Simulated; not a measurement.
# KYb3P: from a guess to a relaxed structure

Where does this trial cell of KYb3P go when cell and atoms are let free?

Program: an electronic-structure code. Level of theory: DFT PBE, scalar-relativistic, plane waves, PAW. These are calculated values, not measurements.

2 further runs of the same task are left out: 1 that didn't finish, 1 set aside as unsound or not needed.

**1. The structure to begin with**

It takes space group Pm-3m (No. 221, cubic). Conventional cell: a = 4.885 Å, b = 4.885 Å, c = 4.885 Å, α = 90.00°, β = 90.00°, γ = 90.00°. K (site symmetry m-3m) has 6 Yb at 2.44 Å as nearest neighbours. Yb (site symmetry 4/mmm) has 2 K at 2.44 Å and 8 Yb at 3.45 Å and 4 P at 3.45 Å as nearest neighbours. P (site symmetry m-3m) has 12 Yb at 3.45 Å as nearest neighbours.

Coordinates:

```
CELL_PARAMETERS angstrom
4.88493 0.00000 0.00000
0.00000 4.88493 0.00000
0.00000 0.00000 4.88493
ATOMIC_POSITIONS crystal
K 0.00000 0.00000 0.00000
Yb 0.00000 0.50000 0.00000
Yb 0.00000 0.00000 0.50000
Yb 0.50000 0.00000 0.00000
P 0.50000 0.50000 0.50000
```

A structure generator made this guess: species swapped into a database cell of SrHfO3 (Pm-3m, No. 221), with P on the Sr sites, K on the Hf sites and Yb on the O sites. Its size is a rough estimate.

**2. The guess as it stands, on a coarse mesh**

input.yaml reads:

```yaml
crystal:
  lattice:
    - [4.88492936, 0.0, 0.0]
    - [0.0, 4.88492936, 0.0]
    - [0.0, 0.0, 4.88492936]
  atoms:
    - { symbol: K, position: [0.0, 0.0, 0.0] }
    - { symbol: Yb, position: [0.0, 0.5, 0.0] }
    - { symbol: Yb, position: [0.0, 0.0, 0.5] }
    - { symbol: Yb, position: [0.5, 0.0, 0.0] }
    - { symbol: P, position: [0.5, 0.5, 0.5] }
basis:
  ecutwfc: 420
kpoints:
  mp_grid: { grid: [4, 4, 4] }
hamiltonian:
  xc: pbe
scf:
  occupations: { method: gaussian, width: 0.1 }
  lower_state_search: "off"
output:
  forces: true
  stress: true
  eigenvalues: true
```

The run is started by

```bash
$ dft run input.yaml --threads 1 --pin off --max-ram 2048MiB --backend cpu --events-out ev --progress --plain --runs-dir out
```

Log (excerpt; [...] marks lines left out):

```text
[...]
SCF converged after 8 iterations
Free energy (F): -43671.373034 eV
[...]
E sigma→0 (E₀):  -43671.360839 eV
Entropy (-TS):   -0.024388 eV (-4.878 meV/atom)
Fermi energy:    13.240561 eV
[...]
--- Forces (eV/Å), atoms counted from 1 ---
  atom   1  K     -0.00000000    -0.00000000     0.00000000
  atom   2  Yb     0.00000000    -0.00000000     0.00000000
  atom   3  Yb     0.00000000     0.00000000    -0.00000000
  atom   4  Yb     0.00000000    -0.00000000     0.00000000
  atom   5  P      0.00000000    -0.00000000    -0.00000000
[...]
--- Stress (GPa, compression-positive) ---
        4.957293       0.000000       0.000000
        0.000000       4.957293       0.000000
        0.000000       0.000000       4.957293
  P = ⅓ Tr σ = 4.9573 GPa (49.573 kbar)
--- Band table (eV; the first three rows and the last of 10) ---
[...]
```

It took 3.9 s on 1 thread of Intel Xeon Platinum 8488C (Sapphire Rapids), shared host; peak memory 0.46 GiB.

Read-out: pressure 5.0 GPa, largest force 0.00 eV/Å, gap on this mesh none (metal). A guess like this is first relaxed loosely on the coarse mesh.

**3. Coarse relaxation**

input.yaml: that of step 2 with these lines changed.

```diff
@@ -24 +24,6 @@
   eigenvalues: true
+relax:
+  adjacent_minimum: "off"
+  f_tol: 0.04
+  max_steps: 70
+  cell: { stress_tol: 0.4 }
```

The run is started by

```bash
$ dft run input.yaml --threads 1 --pin off --max-ram 2048MiB --backend cpu --events-out ev --progress --plain --runs-dir out
```

Log:

```text
Warning: RAYON_NUM_THREADS=1 ignored (pool sized by the plan → 1); use --threads N
Engine: dft, x86_64-unknown-linux-gnu
Pseudopotentials: kind: paw
Pseudopotential: K, paw, valence charge 9, recommended cutoff 420 eV (normal), K.paw
Pseudopotential: Yb, paw, valence charge 24, recommended cutoff 420 eV (normal), Yb.paw
Pseudopotential: P, paw, valence charge 5, recommended cutoff 420 eV (normal), P.paw
Functional definition: PBE
  parameter kappa = 0.804
  parameter beta = 0.06672455060314922
  exchange = pbe_x(kappa = kappa, mu = beta*pi^2/3)
  correlation = pbe_c(beta = beta)
Crystal: 5 atoms, lattice volume = 116.567 Å³
Basis set: ecut = 420 eV, 2301 PW (Γ), exchange–correlation on 72×72×72 points (8 copies of the dense FFT grid, shifted against one another)
Bands: 52, of which v1, the nominal top of the filled ones, is band 43 counted from 1 (42 counted from 0)
Symmetry: 48 space group operations
Space group: Pm-3m (ITA 221), of the structure as read, at distance tolerance 4.9e-5 Å
k-points: 10 of 64
Non-local potential: K, projectors of the file, l = 0: 3, l = 1: 2, l = 2: 2
Non-local potential: Yb, projectors of the file, l = 0: 3, l = 1: 2, l = 2: 2, l = 3: 3
Non-local potential: P, projectors of the file, l = 0: 2, l = 1: 2, l = 2: 2
PAW form: soft (Blöchl's): semilocal exchange-correlation on the pseudo side does not see the compensation charge
PAW one-centre angular grid: K, 110 points (default); XC on 64 Gauss nodes
PAW one-centre angular grid: Yb, 590 points (default); XC on 64 Gauss nodes
PAW one-centre angular grid: P, 110 points (default); XC on 64 Gauss nodes
Initial density: superposition of atomic densities (neutral atoms: chi_scale 0, normalization atom), corrected by the library's trained network
Initial wavefunctions: pseudopotential atomic-orbital guess
Functional: x = pbe(κ = 0.804, μ = 0.2195149727645171), c = pbe(β = 0.06672455060314922)
SCF iter   1: F=—  HF=-43671.541514 eV  |F-HF|=—  |Δ(HF+E_count)|=         —  Δρ=2.97e-2  dr2=1.04e0  ethr=1.77e-3  ⟨swp⟩=6.6  Hψ=2258  notcnv=0
preconditioner: auto → Kerker (q_TF=auto, 2.593 Å⁻¹)  [metal: Δε(μ)=0.042 eV  Ē_g=9.637 eV  σ=0.100 eV  W_gap=0.23  n_scr=32 (ndim 8)  ℏωp=30.4 eV  f_vac=0.000  D(μ)=7.40/eV (n_scr^D=80)]
SCF iter   2: F=—  HF=-43671.420518 eV  |F-HF|=—  |Δ(HF+E_count)|=   1.21e-1  Δρ=1.32e-2  dr2=2.31e-1  ethr=1.21e-3  ⟨swp⟩=2.2  Hψ=783  notcnv=0  defer=13
SCF iter   3: F=—  HF=-43671.377248 eV  |F-HF|=—  |Δ(HF+E_count)|=   4.33e-2  Δρ=3.88e-3  dr2=2.39e-2  ethr=2.69e-4  ⟨swp⟩=2.1  Hψ=912  notcnv=0  defer=16
SCF iter   4: F=—  HF=-43671.373925 eV  |F-HF|=—  |Δ(HF+E_count)|=   3.32e-3  Δρ=9.02e-4  dr2=1.48e-3  ethr=2.78e-5  ⟨swp⟩=2.3  Hψ=815  notcnv=0  defer=16
SCF iter   5: F=—  HF=-43671.373655 eV  |F-HF|=—  |Δ(HF+E_count)|=   2.70e-4  Δρ=1.82e-4  dr2=2.78e-5  ethr=1.72e-6  ⟨swp⟩=2.1  Hψ=908  notcnv=0  defer=16
SCF iter   6: F=—  HF=-43671.373700 eV  |F-HF|=—  |Δ(HF+E_count)|=   4.47e-5  Δρ=6.51e-5  dr2=4.67e-6  ethr=3.23e-8  ⟨swp⟩=2.8  Hψ=969  notcnv=0  defer=21
SCF iter   7: F=—  HF=-43671.373033 eV  |F-HF|=—  |Δ(HF+E_count)|=   6.66e-4  Δρ=3.22e-5  dr2=7.95e-7  ethr=5.43e-9  ⟨swp⟩=2.4  Hψ=1070  notcnv=0  defer=23
SCF iter   8: F=-43671.373034 eV  HF=-43671.373034 eV  |F-HF|=3.23e-8  |Δ(HF+E_count)|=   2.61e-7  Δρ=5.16e-6  dr2=3.78e-8  ethr=1.16e-10  ⟨swp⟩=12.7  Hψ=3356  notcnv=0
SCF 1 converged in 8 iterations: F = -43671.373034 eV  dr2 = 3.78e-8
relax step   1: F+E_penalty+E_count = -43671.37303364 eV  Δ(F+E_penalty+E_count) = +0.000e0 eV  max|allowed force component| = 2.619e-29 eV/Å  Δτ_max = 0.0000 Å  P = +4.957 GPa  Ω = 116.567 Å³  (8 SCF iters, dr2 threshold 1.00e-7 eV, accepted)
Crystal: 5 atoms, lattice volume = 125.388 Å³
Basis set: ecut = 420 eV, 2469 PW (Γ), exchange–correlation on 72×72×72 points (8 copies of the dense FFT grid, shifted against one another)
Initial density: handed on by an earlier stage of this run
Initial wavefunctions: those handed on with the density
iter 1 solved again at ethr=3.16e-4 eV; its pass at ethr=3.10e-3 eV (dr2=2.72e-1 eV) is discarded
SCF iter   1: F=—  HF=-43671.640895 eV  |F-HF|=—  |Δ(HF+E_count)|=         —  Δρ=1.31e-2  dr2=2.77e-1  ethr=3.16e-4  ⟨swp⟩=2.0  Hψ=3001  notcnv=0
preconditioner: auto → Kerker (q_TF=auto, 2.562 Å⁻¹)  [metal: Δε(μ)=0.089 eV  Ē_g=9.709 eV  σ=0.100 eV  W_gap=0.42  n_scr=32 (ndim 8)  ℏωp=29.3 eV  f_vac=0.000  D(μ)=7.22/eV (n_scr^D=80)]
SCF iter   2: F=—  HF=-43671.599117 eV  |F-HF|=—  |Δ(HF+E_count)|=   4.18e-2  Δρ=4.40e-3  dr2=7.44e-2  ethr=3.16e-4  ⟨swp⟩=3.0  Hψ=813  notcnv=0
SCF iter   3: F=—  HF=-43671.586917 eV  |F-HF|=—  |Δ(HF+E_count)|=   1.22e-2  Δρ=1.55e-3  dr2=1.38e-2  ethr=8.65e-5  ⟨swp⟩=2.0  Hψ=673  notcnv=0
SCF iter   4: F=—  HF=-43671.584696 eV  |F-HF|=—  |Δ(HF+E_count)|=   2.22e-3  Δρ=7.88e-4  dr2=2.09e-3  ethr=1.60e-5  ⟨swp⟩=2.1  Hψ=917  notcnv=0  defer=1
SCF iter   5: F=—  HF=-43671.584192 eV  |F-HF|=—  |Δ(HF+E_count)|=   5.03e-4  Δρ=4.83e-4  dr2=3.41e-4  ethr=2.43e-6  ⟨swp⟩=2.0  Hψ=974  notcnv=0  defer=1
SCF iter   6: F=—  HF=-43671.584198 eV  |F-HF|=—  |Δ(HF+E_count)|=   5.91e-6  Δρ=1.16e-4  dr2=1.95e-5  ethr=3.97e-7  ⟨swp⟩=2.3  Hψ=939  notcnv=0  defer=1
SCF iter   7: F=—  HF=-43671.583552 eV  |F-HF|=—  |Δ(HF+E_count)|=   6.47e-4  Δρ=4.64e-5  dr2=3.16e-6  ethr=2.27e-8  ⟨swp⟩=3.4  Hψ=1219  notcnv=0  defer=1
SCF iter   8: F=-43671.583552 eV  HF=-43671.583552 eV  |F-HF|=2.53e-8  |Δ(HF+E_count)|=   1.05e-7  Δρ=1.39e-5  dr2=2.53e-7  ethr=5.81e-10  ⟨swp⟩=11.4  Hψ=3583  notcnv=0
SCF 2 converged in 8 iterations: F = -43671.583552 eV  dr2 = 2.53e-7
relax step   2: F+E_penalty+E_count = -43671.58355189 eV  Δ(F+E_penalty+E_count) = -2.105e-1 eV  max|allowed force component| = 1.491e-29 eV/Å  Δτ_max = 0.0000 Å  P = +2.937 GPa  Ω = 125.388 Å³  energy of the carried Pulay correction = -2.066e-3 eV  (8 SCF iters, dr2 threshold 5.00e-7 eV, accepted)
Crystal: 5 atoms, lattice volume = 140.847 Å³
Basis set: ecut = 420 eV, 2777 PW (Γ), exchange–correlation on 72×72×72 points (8 copies of the dense FFT grid, shifted against one another)
iter 1 solved again at ethr=9.34e-4 eV; its pass at ethr=3.10e-3 eV (dr2=8.03e-1 eV) is discarded
SCF iter   1: F=—  HF=-43671.923197 eV  |F-HF|=—  |Δ(HF+E_count)|=         —  Δρ=1.74e-2  dr2=8.09e-1  ethr=9.34e-4  ⟨swp⟩=1.1  Hψ=3369  notcnv=0
preconditioner: auto → Kerker (q_TF=auto, 2.513 Å⁻¹)  [metal: Δε(μ)=0.072 eV  Ē_g=9.525 eV  σ=0.100 eV  W_gap=0.39  n_scr=32 (ndim 8)  ℏωp=27.6 eV  f_vac=0.003  D(μ)=11.39/eV (n_scr^D=146)]
SCF iter   2: F=—  HF=-43671.812012 eV  |F-HF|=—  |Δ(HF+E_count)|=   1.11e-1  Δρ=6.53e-3  dr2=2.63e-1  ethr=9.34e-4  ⟨swp⟩=3.6  Hψ=851  notcnv=0
SCF iter   3: F=—  HF=-43671.769973 eV  |F-HF|=—  |Δ(HF+E_count)|=   4.20e-2  Δρ=2.81e-3  dr2=4.54e-2  ethr=3.06e-4  ⟨swp⟩=1.7  Hψ=698  notcnv=0  defer=6
SCF iter   4: F=—  HF=-43671.765341 eV  |F-HF|=—  |Δ(HF+E_count)|=   4.63e-3  Δρ=1.79e-3  dr2=7.75e-3  ethr=5.28e-5  ⟨swp⟩=2.7  Hψ=927  notcnv=0  defer=8
SCF iter   5: F=—  HF=-43671.763861 eV  |F-HF|=—  |Δ(HF+E_count)|=   1.48e-3  Δρ=4.80e-4  dr2=8.39e-4  ethr=9.01e-6  ⟨swp⟩=2.1  Hψ=890  notcnv=0  defer=8
SCF iter   6: F=—  HF=-43671.763956 eV  |F-HF|=—  |Δ(HF+E_count)|=   9.54e-5  Δρ=2.85e-4  dr2=1.08e-4  ethr=9.76e-7  ⟨swp⟩=2.9  Hψ=1064  notcnv=0  defer=8
SCF iter   7: F=—  HF=-43671.763379 eV  |F-HF|=—  |Δ(HF+E_count)|=   5.77e-4  Δρ=1.26e-4  dr2=2.82e-5  ethr=1.26e-7  ⟨swp⟩=2.5  Hψ=1045  notcnv=0  defer=13
SCF iter   8: F=—  HF=-43671.763382 eV  |F-HF|=—  |Δ(HF+E_count)|=   3.33e-6  Δρ=3.66e-5  dr2=2.86e-6  ethr=3.28e-8  ⟨swp⟩=2.1  Hψ=866  notcnv=0  defer=13
SCF iter   9: F=-43671.763383 eV  HF=-43671.763383 eV  |F-HF|=3.04e-8  |Δ(HF+E_count)|=   7.99e-8  Δρ=9.55e-6  dr2=2.04e-7  ethr=5.81e-10  ⟨swp⟩=14.5  Hψ=3373  notcnv=0
SCF 3 converged in 9 iterations: F = -43671.763383 eV  dr2 = 2.04e-7
relax step   3: F+E_penalty+E_count = -43671.76338258 eV  Δ(F+E_penalty+E_count) = -1.798e-1 eV  max|allowed force component| = 5.522e-30 eV/Å  Δτ_max = 0.0000 Å  P = +1.343 GPa  Ω = 140.847 Å³  energy of the carried Pulay correction = -5.348e-3 eV  (9 SCF iters, dr2 threshold 5.00e-7 eV, accepted)
[... 20 lines left out ...]
relax step   4: F+E_penalty+E_count = -43671.89550129 eV  Δ(F+E_penalty+E_count) = -1.321e-1 eV  max|allowed force component| = 1.503e-29 eV/Å  Δτ_max = 0.0000 Å  P = +0.953 GPa  Ω = 157.128 Å³  energy of the carried Pulay correction = -8.409e-3 eV  (14 SCF iters, dr2 threshold 5.00e-7 eV, accepted)
[... 19 lines left out ...]
relax step   5: F+E_penalty+E_count = -43671.95255173 eV  Δ(F+E_penalty+E_count) = -5.705e-2 eV  max|allowed force component| = 1.834e-29 eV/Å  Δτ_max = 0.0000 Å  P = -0.141 GPa  Ω = 178.862 Å³  energy of the carried Pulay correction = -1.198e-2 eV  (14 SCF iters, dr2 threshold 5.00e-7 eV, accepted)
[... 13 lines left out ...]
relax step   6: F+E_penalty+E_count = -43672.03982364 eV  Δ(F+E_penalty+E_count) = -8.727e-2 eV  max|allowed force component| = 3.032e-29 eV/Å  Δτ_max = 0.0000 Å  P = +0.761 GPa  Ω = 178.862 Å³  stress off target by 7.61e-1 GPa  SCF on the basis re-selected at this cell (its energy is not comparable with the rows above)  (8 SCF iters)
[... 19 lines left out ...]
relax step   7: F+E_penalty+E_count = -43672.09762932 eV  Δ(F+E_penalty+E_count) = -5.781e-2 eV  max|allowed force component| = 5.706e-30 eV/Å  Δτ_max = 0.0000 Å  P = +0.353 GPa  Ω = 196.393 Å³  energy of the carried Pulay correction = -4.483e-3 eV  (13 SCF iters, dr2 threshold 5.00e-7 eV, accepted)
[... 20 lines left out ...]
relax step   8: F+E_penalty+E_count = -43672.11475768 eV  Δ(F+E_penalty+E_count) = -1.713e-2 eV  max|allowed force component| = 6.653e-30 eV/Å  Δτ_max = 0.0000 Å  P = +0.072 GPa  Ω = 214.550 Å³  energy of the carried Pulay correction = -9.635e-3 eV  (15 SCF iters, accepted)
Basis set: ecut = 420 eV, 4169 PW (Γ), exchange–correlation on 90×90×90 points (8 copies of the dense FFT grid, shifted against one another)
iter 1 solved again at ethr=1.94e-6 eV; its pass at ethr=3.10e-3 eV (dr2=1.67e-3 eV) is discarded
SCF iter   1: F=—  HF=-43672.127197 eV  |F-HF|=—  |Δ(HF+E_count)|=         —  Δρ=2.87e-4  dr2=2.54e-5  ethr=1.94e-6  ⟨swp⟩=3.3  Hψ=3849  notcnv=0
preconditioner: auto → LDOS  [metal: Δε(μ)=0.043 eV  Ē_g=3.830 eV  σ=0.100 eV  W_gap=0.23  n_scr=32 (ndim 8)  ℏωp=19.6 eV  f_vac=0.017  D(μ)=7.41/eV (n_scr^D=56)  β→1.0]
SCF iter   2: F=—  HF=-43672.128253 eV  |F-HF|=—  |Δ(HF+E_count)|=   1.06e-3  Δρ=1.64e-3  dr2=4.93e-3  ethr=2.96e-8  ⟨swp⟩=4.3  Hψ=1548  notcnv=0
SCF iter   3: F=—  HF=-43672.127351 eV  |F-HF|=—  |Δ(HF+E_count)|=   9.02e-4  Δρ=6.40e-4  dr2=6.54e-4  ethr=2.96e-8  ⟨swp⟩=4.0  Hψ=1549  notcnv=0
SCF iter   4: F=—  HF=-43672.127214 eV  |F-HF|=—  |Δ(HF+E_count)|=   1.37e-4  Δρ=2.87e-5  dr2=3.29e-6  ethr=2.96e-8  ⟨swp⟩=3.0  Hψ=1193  notcnv=0
SCF iter   5: F=—  HF=-43672.127137 eV  |F-HF|=—  |Δ(HF+E_count)|=   7.75e-5  Δρ=1.39e-5  dr2=8.42e-7  ethr=3.83e-9  ⟨swp⟩=2.1  Hψ=887  notcnv=0
SCF iter   6: F=—  HF=-43672.127137 eV  |F-HF|=—  |Δ(HF+E_count)|=   2.18e-8  Δρ=4.11e-6  dr2=3.80e-8  ethr=9.79e-10  ⟨swp⟩=2.0  Hψ=918  notcnv=0
SCF iter   7: F=—  HF=-43672.127137 eV  |F-HF|=—  |Δ(HF+E_count)|=   9.46e-9  Δρ=1.06e-6  dr2=3.67e-9  ethr=4.42e-11  ⟨swp⟩=2.0  Hψ=940  notcnv=0
SCF iter   8: F=-43672.127137 eV  HF=-43672.127137 eV  |F-HF|=9.46e-11  |Δ(HF+E_count)|=  2.04e-10  Δρ=2.13e-7  dr2=2.00e-10  ethr=3.72e-12  ⟨swp⟩=8.7  Hψ=2797  notcnv=0
SCF 9 converged in 8 iterations: F = -43672.127137 eV  dr2 = 2.00e-10
relax step   9: F+E_penalty+E_count = -43672.12713681 eV  Δ(F+E_penalty+E_count) = -1.238e-2 eV  max|allowed force component| = 2.050e-29 eV/Å  Δτ_max = 0.0000 Å  P = +0.094 GPa  Ω = 214.550 Å³  stress off target by 9.37e-2 GPa  SCF on the basis re-selected at this cell (its energy is not comparable with the rows above)  (8 SCF iters)
basis re-selected at this cell: Δ(F+E_penalty+E_count) = -1.238e-2 eV, ΔP = +0.022 GPa vs the last step (what re-selecting the basis moved, of the pressure what is left beyond the Pulay correction that the steps carried, after the strain that the cell walked since its last selection, with what the two solves' SCF thresholds leave and, on support functions, any second-order correction that the steps lacked; it is no measure of the basis error at this ecutwfc). The dense FFT grid was sized anew with the basis: this SCF ran on 45×45×45 points, the steps before it on 40×40×40, so part of this shift can come from that change (see relax.cell in the input reference). This SCF's stress stands 9.37e-2 GPa from its target on what of the cell is left free (relax.cell.stress_tol is 4.00e-1 GPa) and its largest allowed force component is 2.05e-29 eV/Å (relax.f_tol is 4.00e-2 eV/Å): within both
SCF converged after 8 iterations
Free energy (F): -43672.127137 eV
Harris-Foulkes:  -43672.127137 eV  (|F-HF|=9.46e-11)
Internal energy: -43672.090161 eV  (E = F + TS)
E sigma→0 (E₀):  -43672.108649 eV
Entropy (-TS):   -0.036976 eV (-7.395 meV/atom)
Fermi energy:    6.031883 eV
--- Per-component energies (eV) ---
  E_band       = -444.450645
  E_kinetic    = 1364.826191
  E_local      = -23480.752828  (includes V_loc(G=0)·N_el)
  E_nonlocal   = 1732.456274
  E_hartree    = 10236.944008
  E_xc         = -673.247546
  E_vxc        = -818.171294  (∫ρ·V_xc dr)
  E_paw        = -23432.168459  (= ΣΔE_a)
  E_vpaw       = 283.303173  (= ΣTr[D̂ρ^β])
  E_aug_tail   = 0.000009  (compensation charges beyond the density's cutoff)
  E_ewald      = -9420.147809
  E_smearing   = -0.036976  (= −TS)
  E_closure    = -0.000000  (closes the sum)
  Σ components = -43672.127137   (vs F -43672.127137, Δ=0.00e0)
--- Forces (eV/Å), atoms counted from 1 ---
  atom   1  K     -0.00000000     0.00000000    -0.00000000
  atom   2  Yb    -0.00000000    -0.00000000     0.00000000
  atom   3  Yb     0.00000000    -0.00000000     0.00000000
  atom   4  Yb    -0.00000000     0.00000000    -0.00000000
  atom   5  P      0.00000000    -0.00000000     0.00000000
  max |Σ_I F_I| component: 2.08e-29 eV/Å
--- Stress (GPa, compression-positive) ---
        0.093727       0.000000       0.000000
        0.000000       0.093727      -0.000000
        0.000000      -0.000000       0.093727
  P = ⅓ Tr σ = 0.0937 GPa (0.937 kbar)
--- Band table (eV; the first three rows and the last of 10) ---
  k-point 0: bands = ["-46.0011", "-45.9986", "-45.9986", "-26.2464", "-18.6905", "-18.6905", "-18.6905", "-18.3523", "-18.3523", "-18.3523", "-18.3471", "-18.3471", "-18.3471", "-9.8243", "-9.8243", "-9.8243", "-2.4855", "2.9135", "5.2121", "5.2121", "5.2121", "5.4470", "5.4470", "5.4470", "5.4669", "5.4669", "5.4669", "5.4734", "5.4734", "5.4734", "5.5019", "5.5391", "5.5391", "5.5391", "5.5526", "5.5526", "5.6739", "5.6739", "5.6739", "5.7058", "5.7058", "5.7058", "5.8856", "5.8856", "5.9877", "5.9877", "5.9877", "7.2547", "7.7712", "7.7712", "8.7301", "8.7301"]
  k-point 1: bands = ["-46.0008", "-45.9989", "-45.9986", "-26.2493", "-18.6897", "-18.6897", "-18.6695", "-18.3542", "-18.3520", "-18.3520", "-18.3482", "-18.3482", "-18.3472", "-9.8859", "-9.8260", "-9.8260", "-2.4647", "3.0014", "4.8622", "5.1428", "5.1428", "5.4393", "5.4393", "5.4461", "5.4461", "5.4468", "5.4530", "5.4659", "5.4659", "5.4671", "5.5032", "5.5198", "5.5331", "5.5370", "5.5370", "5.5525", "5.6483", "5.6684", "5.6707", "5.6707", "5.6829", "5.6829", "6.0738", "6.1909", "6.2922", "6.3905", "6.3905", "7.3657", "7.7204", "8.1805", "8.1805", "8.2157"]
  k-point 2: bands = ["-46.0002", "-45.9994", "-45.9986", "-26.2522", "-18.6889", "-18.6889", "-18.6481", "-18.3563", "-18.3512", "-18.3512", "-18.3497", "-18.3497", "-18.3474", "-9.9469", "-9.8277", "-9.8277", "-2.4436", "3.0347", "4.9597", "5.0870", "5.0870", "5.4240", "5.4355", "5.4355", "5.4386", "5.4386", "5.4625", "5.4625", "5.4694", "5.4858", "5.5075", "5.5080", "5.5141", "5.5362", "5.5362", "5.5525", "5.6593", "5.6658", "5.6658", "5.6668", "5.6781", "5.6781", "5.7908", "6.1634", "6.6792", "7.1663", "7.1663", "7.2967", "7.2967", "7.4927", "7.9208", "8.6929"]
  k-point 9: bands = ["-45.9994", "-45.9994", "-45.9994", "-26.2637", "-18.6626", "-18.6407", "-18.6407", "-18.3748", "-18.3748", "-18.3748", "-18.3281", "-18.3281", "-18.3281", "-9.9541", "-9.9541", "-9.9541", "-2.4136", "4.7637", "4.7637", "4.7637", "5.0719", "5.0719", "5.0719", "5.3906", "5.3906", "5.3906", "5.4227", "5.4227", "5.4232", "5.4873", "5.4873", "5.4873", "5.5200", "5.5200", "5.5492", "5.5492", "5.5492", "5.5734", "5.6552", "5.6552", "5.6552", "5.6725", "5.6725", "5.6725", "6.4681", "7.7061", "8.2971", "8.2971", "8.2971", "8.4049", "8.4049", "8.4049"]
--- Relaxed structure (7 steps of the walk, 7 accepted, 2 SCFs on fresh bases) ---
  F+E_penalty+E_count = -43672.12713681 eV   max|allowed force component| = 2.050e-29 eV/Å   (the final SCF, on the basis selected at the relaxed cell)
  cell:  # Å, volume = 214.5504 Å³
    - [5.986547970489887, -8.401869382389314e-33, -5.649394503535892e-33]
    - [-7.920386896292506e-33, 5.986547970489887, 2.5679065925163148e-34]
    - [-4.622231866529366e-33, 2.5679065925163148e-34, 5.986547970489887]
  atoms:
    - { symbol: K, position: [-8.21374016945475e-36, -1.252595375875965e-36, -1.232061025455738e-37] }
    - { symbol: Yb, position: [-6.57099213545083e-36, 0.5, -5.338931110734008e-37] }
    - { symbol: Yb, position: [-8.213740169434326e-36, -2.6899999053333147e-36, 0.5] }
    - { symbol: Yb, position: [0.5, 5.954961623813587e-37, -5.338931110464834e-37] }
    - { symbol: P, position: [0.5, 0.5, 0.5] }
```

It took 67 s on 1 thread of Intel Xeon Platinum 8488C (Sapphire Rapids), shared host; peak memory 0.57 GiB.

Step by step:

| step | energy from step 1 (eV/cell) | largest force component (eV/Å) | pressure (GPa) | volume (Å³) |
| --- | --- | --- | --- | --- |
| 1 | 0.0000 | 0.0000 | 4.96 | 116.57 |
| 2 | -0.2105 | 0.0000 | 2.94 | 125.39 |
| 3 | -0.3903 | 0.0000 | 1.34 | 140.85 |
| 4 | -0.5225 | 0.0000 | 0.95 | 157.13 |
| 5 | -0.5795 | 0.0000 | -0.14 | 178.86 |
| 6 | -0.6668 | 0.0000 | 0.76 | 178.86 |
| 7 | -0.7246 | 0.0000 | 0.35 | 196.39 |
| 8 | -0.7417 | 0.0000 | 0.07 | 214.55 |
| 9 | -0.7541 | 0.0000 | 0.09 | 214.55 |

Step 1 is the start. Steps 6, 9 each repeat the geometry before them on a plane-wave basis chosen anew, so the energy can jump there without any move.

|  | before | after | change |
| --- | --- | --- | --- |
| a (Å) | 4.885 | 5.987 | +22.6 % |
| b (Å) | 4.885 | 5.987 | +22.6 % |
| c (Å) | 4.885 | 5.987 | +22.6 % |
| volume (Å³/atom) | 23.31 | 42.91 | +84.1 % |
| shortest distance (Å) | 2.442 | 2.993 | +22.6 % |
| space group (0.01 Å) | Pm-3m | Pm-3m | same |

Forces and stress were held to the start's 48 operations: a distortion of lower symmetry was not tested.

(Continued in part 2 of 2.)
